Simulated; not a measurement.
**CH₅GeO radical: single points with varied inputs**

Aim: run CH₅GeO radical under a spread of inputs, and see what each costs and gives.

Program: an electronic-structure code, Gaussian basis. Level of theory: the settings change from run to run. These are calculated values, not measurements.

## (1) The molecule

An earlier PBE0-D4 in a triple-zeta def2 set relaxation fixed the geometry.

SMILES `[CH3][GeH2][O]`, 8 atoms, charge 0, spin multiplicity 2.

Atoms are counted from 1 here; the program's logs count them from 0.

Bond lengths: C1–Ge2 1.949 Å, C1–H4 1.089 Å, C1–H5 1.089 Å, C1–H6 1.091 Å, Ge2–O3 1.797 Å, Ge2–H7 1.541 Å, Ge2–H8 1.541 Å. Angles: Ge2–C1–H4 109.9°, Ge2–C1–H5 109.9°, Ge2–C1–H6 109.1°, H4–C1–H5 109.5°, H4–C1–H6 109.2°, H5–C1–H6 109.2°, C1–Ge2–O3 103.1°, C1–Ge2–H7 112.5°, C1–Ge2–H8 112.5°, O3–Ge2–H7 108.9°, O3–Ge2–H8 108.9°, H7–Ge2–H8 110.6°.

## (2) revPBE/def2-TZVP

Options: restricted open-shell orbitals, the search for lower states set to full.

in.yaml

```yaml
crystal:
  periodic: [false, false, false]
  atoms:
    - {symbol: C, position_ang: [-0.579692, 0.781407, -0.327577]}
    - {symbol: Ge, position_ang: [0.510890, -0.749558, 0.187401]}
    - {symbol: O, position_ang: [1.125937, -0.282194, 1.810180]}
    - {symbol: H, position_ang: [0.035491, 1.679788, -0.365031]}
    - {symbol: H, position_ang: [-1.385039, 0.922604, 0.392447]}
    - {symbol: H, position_ang: [-1.007994, 0.597863, -1.314262]}
    - {symbol: H, position_ang: [1.707929, -0.964079, -0.758256]}
    - {symbol: H, position_ang: [-0.315522, -2.042932, 0.319296]}
basis:
  gaussian: {orbitals: def2-TZVP}
magnetization: {spin_polarized: false, initial_magnetization: 1}
hamiltonian: {xc: {name: revPBE}}
scf: {lower_state_search: full}
output: {forces: true}
```

Started as:

```bash
$ dft run in.yaml --threads 2 --pin off --events-out ev --progress --plain --max-ram 22528MiB --backend cpu
```

Standard output, cut to the lines that bear on the results:

```text
Functional definition: revPBE
  name "revPBE"
  cite "Zhang & Yang, Phys. Rev. Lett. 80, 890 (1998) doi:10.1103/PhysRevLett.80.890"
  cite "Perdew, Burke & Ernzerhof, Phys. Rev. Lett. 77, 3865 (1996) doi:10.1103/PhysRevLett.77.3865"
[...]
909 factors; their error is unknown
[...]
mean field -59678.01216323 eV, -2193.1264957891 hartree, gradient 5.4e-8 eV, S^2 0.750000; 9 other end points of the search recorded, 0 dependent functions left out
[...]
reference -59678.01220845 eV, -2193.1264974511 hartree; 26, 25 occupied and 114, 115 virtual orbitals, 909 factors
Total energy: -59678.01220845 eV, -2193.1264974511 hartree
Atom 0 at    -0.579692     0.781407    -0.327577 Å, force    -0.216027     0.301652    -0.103376 eV/Å
Atom 1 at     0.510890    -0.749558     0.187401 Å, force     0.241664    -0.324432     0.128724 eV/Å
Atom 2 at     1.125937    -0.282194     1.810180 Å, force     0.092401     0.107602     0.281217 eV/Å
Atom 3 at     0.035491     1.679788    -0.365031 Å, force     0.158219     0.197443     0.001572 eV/Å
Atom 4 at    -1.385039     0.922604     0.392447 Å, force    -0.176616     0.018941     0.179920 eV/Å
Atom 5 at    -1.007994     0.597863    -1.314262 Å, force    -0.089898    -0.079802    -0.248327 eV/Å
Atom 6 at     1.707929    -0.964079    -0.758256 Å, force     0.174022    -0.015272    -0.215160 eV/Å
Atom 7 at    -0.315522    -2.042932     0.319296 Å, force    -0.183765    -0.206132    -0.024570 eV/Å
Dipole moment:    -0.276029     0.059549    -0.458687 e Å
```

It took 13 s on 2 threads of AMD EPYC 7R13, shared host.

Largest force 0.425 eV/Å, dipole 2.59 D.

## (3) PBE0-DH/def2-mTZVP

Options: atoms shaken by 0.08 Å, finite nuclei, relativity set to none, high accuracy.

in.yaml

```yaml
crystal:
  periodic: [false, false, false]
  atoms:
    - {symbol: C, position_ang: [-0.680245, 0.843385, -0.325264]}
    - {symbol: Ge, position_ang: [0.506477, -0.564460, 0.173824]}
    - {symbol: O, position_ang: [1.088254, -0.134232, 1.693433]}
    - {symbol: H, position_ang: [-0.026196, 1.721456, -0.470197]}
    - {symbol: H, position_ang: [-1.407684, 0.763267, 0.456397]}
    - {symbol: H, position_ang: [-1.110789, 0.484467, -1.368541]}
    - {symbol: H, position_ang: [1.796013, -0.887492, -0.715389]}
    - {symbol: H, position_ang: [-0.398463, -2.057963, 0.298893]}
basis:
  gaussian: {orbitals: def2-mTZVP, nuclear_model: gaussian}
magnetization: {spin_polarized: true, initial_magnetization: 1}
hamiltonian: {xc: {name: PBE0-DH}, pseudopotentials: {relativity: none}}
accuracy: high
output: {forces: true}
```

The command is unchanged.

Standard output, cut to the lines that bear on the results:

```text
Functional definition: PBE0-DH
  name "PBE0-DH"
  cite "Brémond & Adamo, J. Chem. Phys. 135, 024106 (2011) doi:10.1063/1.3604569"
  cite "Perdew, Burke & Ernzerhof, Phys. Rev. Lett. 77, 3865 (1996) doi:10.1103/PhysRevLett.77.3865"
[...]
1892 factors; integrals over basis functions are off by at most 4.7e-9 eV
[...]
mean field -59665.88181667 eV, -2192.6807137754 hartree, gradient 3.2e-8 eV, S^2 0.755443; 4 other end points of the search recorded, 0 dependent functions left out
11 core orbitals not correlated: weight in the atoms' cores, before any rotation towards them, 1.000 or more for the frozen orbitals, at most 0.000 for the correlated occupied ones
reference -59665.88181844 eV, -2192.6807138403 hartree; 15, 14 occupied and 68, 69 virtual orbitals, 1892 factors
second order -17.05569797 eV of doubles, -0.00000000 eV of singles
[...]
Total energy: -59668.01378068 eV, -2192.7590620078 hartree
Atom 0 at    -0.680245     0.843385    -0.325264 Å, force     0.477954    -1.117844    -3.118598 eV/Å
Atom 1 at     0.506477    -0.564460     0.173824 Å, force    -0.871600    -4.117757    -2.942050 eV/Å
Atom 2 at     1.088254    -0.134232     1.693433 Å, force     1.145332     0.959612     3.042292 eV/Å
Atom 3 at    -0.026196     1.721456    -0.470197 Å, force    -1.141100    -0.035212     0.415747 eV/Å
Atom 4 at    -1.407684     0.763267     0.456397 Å, force    -0.587012     0.988956     0.128657 eV/Å
Atom 5 at    -1.110789     0.484467    -1.368541 Å, force     0.640075     1.055652     2.299350 eV/Å
Atom 6 at     1.796013    -0.887492    -0.715389 Å, force    -0.816720     0.336622     0.377176 eV/Å
Atom 7 at    -0.398463    -2.057963     0.298893 Å, force     1.153071     1.929972    -0.202575 eV/Å
Dipole moment:    -0.189404     0.164431    -0.403691 e Å
```

It took 35 s on 2 threads of AMD EPYC 7R13, shared host; peak memory 0.68 GiB.

Largest force 5.135 eV/Å, dipole 2.28 D, ⟨S²⟩ 0.755.

## (4) wB97X/def2-mTZVP

Options: finite nuclei, high accuracy.

in.yaml

```yaml
crystal:
  periodic: [false, false, false]
  atoms:
    - {symbol: C, position_ang: [-0.579692, 0.781407, -0.327577]}
    - {symbol: Ge, position_ang: [0.510890, -0.749558, 0.187401]}
    - {symbol: O, position_ang: [1.125937, -0.282194, 1.810180]}
    - {symbol: H, position_ang: [0.035491, 1.679788, -0.365031]}
    - {symbol: H, position_ang: [-1.385039, 0.922604, 0.392447]}
    - {symbol: H, position_ang: [-1.007994, 0.597863, -1.314262]}
    - {symbol: H, position_ang: [1.707929, -0.964079, -0.758256]}
    - {symbol: H, position_ang: [-0.315522, -2.042932, 0.319296]}
basis:
  gaussian: {orbitals: def2-mTZVP, nuclear_model: gaussian}
magnetization: {spin_polarized: true, initial_magnetization: 1}
hamiltonian: {xc: {name: wB97X}}
accuracy: high
```

Launched as before.

Standard output, cut to the lines that bear on the results:

```text
Functional definition: wB97X
  name "wB97X"
  cite "Chai & Head-Gordon, J. Chem. Phys. 128, 084106 (2008) doi:10.1063/1.2834918"
  cite "Becke, J. Chem. Phys. 107, 8554 (1997) doi:10.1063/1.475007"
[...]
  # The coefficients of nought are those of the uniform gas.
[...]
      + exact_x_lr(omega)
[...]
      + integral(e_c_pw_opposite_spin*poly(b97_u_opposite, 1, cos1, cos2, cos3, cos4))
1878 factors; integrals over basis functions are off by at most 4.7e-9 eV
360 factors; integrals over basis functions are off by at most 1.9e-9 eV
[...]
mean field -59683.21438644 eV, -2193.3176739661 hartree, gradient 7.9e-8 eV, S^2 0.754522; 2 other end points of the search recorded, 0 dependent functions left out
reference -59683.21438335 eV, -2193.3176738525 hartree; 26, 25 occupied and 68, 69 virtual orbitals, 1878 factors
Total energy: -59683.21438335 eV, -2193.3176738525 hartree
```

Wall time 50 s (2 threads of AMD EPYC 7R13, shared host); peak memory 0.92 GiB.

⟨S²⟩ 0.755.

## (5) wPBEh/6-31G

Options: charge +1, multiplicity 1, density fitting with def2-universal-jkfit, a point charge of -1.00 e beside it.

Changes to in.yaml since step 4:

```diff
@@ -12,5 +12,4 @@
 basis:
-  gaussian: {orbitals: def2-mTZVP, nuclear_model: gaussian}
-magnetization: {spin_polarized: true, initial_magnetization: 1}
-hamiltonian: {xc: {name: wB97X}}
-accuracy: high
+  gaussian: {orbitals: 6-31G, fitting: {mean_field: def2-universal-jkfit}, point_charges: [{charge: -1.00, position_ang: [4.806, 0.609, 0.411]}]}
+total_charge: 1
+hamiltonian: {xc: {name: wPBEh}}
```

The command is unchanged.

Standard output, cut to the lines that bear on the results:

```text
Functional definition: wPBEh
  name "wPBEh"
  cite "Heyd, Scuseria & Ernzerhof, J. Chem. Phys. 118, 8207 (2003) doi:10.1063/1.1564060"
  cite "Krukau, Vydrov, Izmaylov & Scuseria, J. Chem. Phys. 125, 224106 (2006) doi:10.1063/1.2404663"
  cite "Heyd & Scuseria, J. Chem. Phys. 120, 7274 (2004) doi:10.1063/1.1668634"
  cite "Ernzerhof & Perdew, J. Chem. Phys. 109, 3313 (1998) doi:10.1063/1.476928"
  cite "Perdew, Burke & Ernzerhof, Phys. Rev. Lett. 77, 3865 (1996) doi:10.1103/PhysRevLett.77.3865"
  parent pbe
[...]
508 factors; integrals over basis functions are off by at most 7.8e-2 eV
508 factors; integrals over basis functions are off by at most 1.8e-7 eV
[...]
mean field -59652.34766842 eV, -2192.1833430011 hartree, gradient 1.6e-5 eV, S^2 0.000000; 3 other end points of the search recorded, 0 dependent functions left out
reference -59652.34770169 eV, -2192.1833442236 hartree; 25, 25 occupied and 32, 32 virtual orbitals, 508 factors
Total energy: -59652.34770169 eV, -2192.1833442236 hartree
```

It took 2.3 s on 2 threads of AMD EPYC 7R13, shared host.

## (6) PBE/def2-mTZVP

Set apart from the defaults: restricted open-shell orbitals, atoms shaken by 0.08 Å.

in.yaml

```yaml
crystal:
  periodic: [false, false, false]
  atoms:
    - {symbol: C, position_ang: [-0.689273, 0.836521, -0.348755]}
    - {symbol: Ge, position_ang: [0.649140, -0.652171, 0.149192]}
    - {symbol: O, position_ang: [1.114857, -0.392791, 1.902511]}
    - {symbol: H, position_ang: [0.076744, 1.685811, -0.252744]}
    - {symbol: H, position_ang: [-1.426178, 0.928410, 0.445804]}
    - {symbol: H, position_ang: [-1.044470, 0.800969, -1.393574]}
    - {symbol: H, position_ang: [1.882876, -1.120950, -0.780745]}
    - {symbol: H, position_ang: [-0.241675, -1.989390, 0.409707]}
basis:
  gaussian: {orbitals: def2-mTZVP}
magnetization: {spin_polarized: false, initial_magnetization: 1}
hamiltonian: {xc: {name: PBE}}
output: {forces: true}
```

Launched as before.

Standard output, cut to the lines that bear on the results:

```text
Functional definition: PBE
  name "PBE"
  cite "Perdew, Burke & Ernzerhof, Phys. Rev. Lett. 77, 3865 (1996) doi:10.1103/PhysRevLett.77.3865"
  parent pbe
[...]
899 factors; their error is unknown
[...]
mean field -59670.17942362 eV, -2192.8386479179 hartree, gradient 4.7e-6 eV, S^2 0.750000; 5 other end points of the search recorded, 0 dependent functions left out
[...]
reference -59670.17946054 eV, -2192.8386492745 hartree; 26, 25 occupied and 68, 69 virtual orbitals, 899 factors
Total energy: -59670.17946054 eV, -2192.8386492745 hartree
Atom 0 at    -0.689273     0.836521    -0.348755 Å, force     2.913409     0.442504    -0.144902 eV/Å
Atom 1 at     0.649140    -0.652171     0.149192 Å, force    -1.009642    -0.779569     0.625895 eV/Å
Atom 2 at     1.114857    -0.392791     1.902511 Å, force    -0.052505    -0.050854    -0.890025 eV/Å
Atom 3 at     0.076744     1.685811    -0.252744 Å, force    -1.308568    -0.439390    -0.226674 eV/Å
Atom 4 at    -1.426178     0.928410     0.445804 Å, force    -0.257509    -0.129189    -0.048430 eV/Å
Atom 5 at    -1.044470     0.800969    -1.393574 Å, force    -0.129036    -0.093978     0.439622 eV/Å
Atom 6 at     1.882876    -1.120950    -0.780745 Å, force    -0.622990     0.569690     0.357489 eV/Å
Atom 7 at    -0.241675    -1.989390     0.409707 Å, force     0.466842     0.480785    -0.112974 eV/Å
Dipole moment:    -0.184732     0.119581    -0.547610 e Å
```

Run time: 6 s. Hardware: 2 threads of AMD EPYC 7R13, shared host.

Largest force 2.950 eV/Å, dipole 2.83 D.

(Part 1 of 2 ends here.)
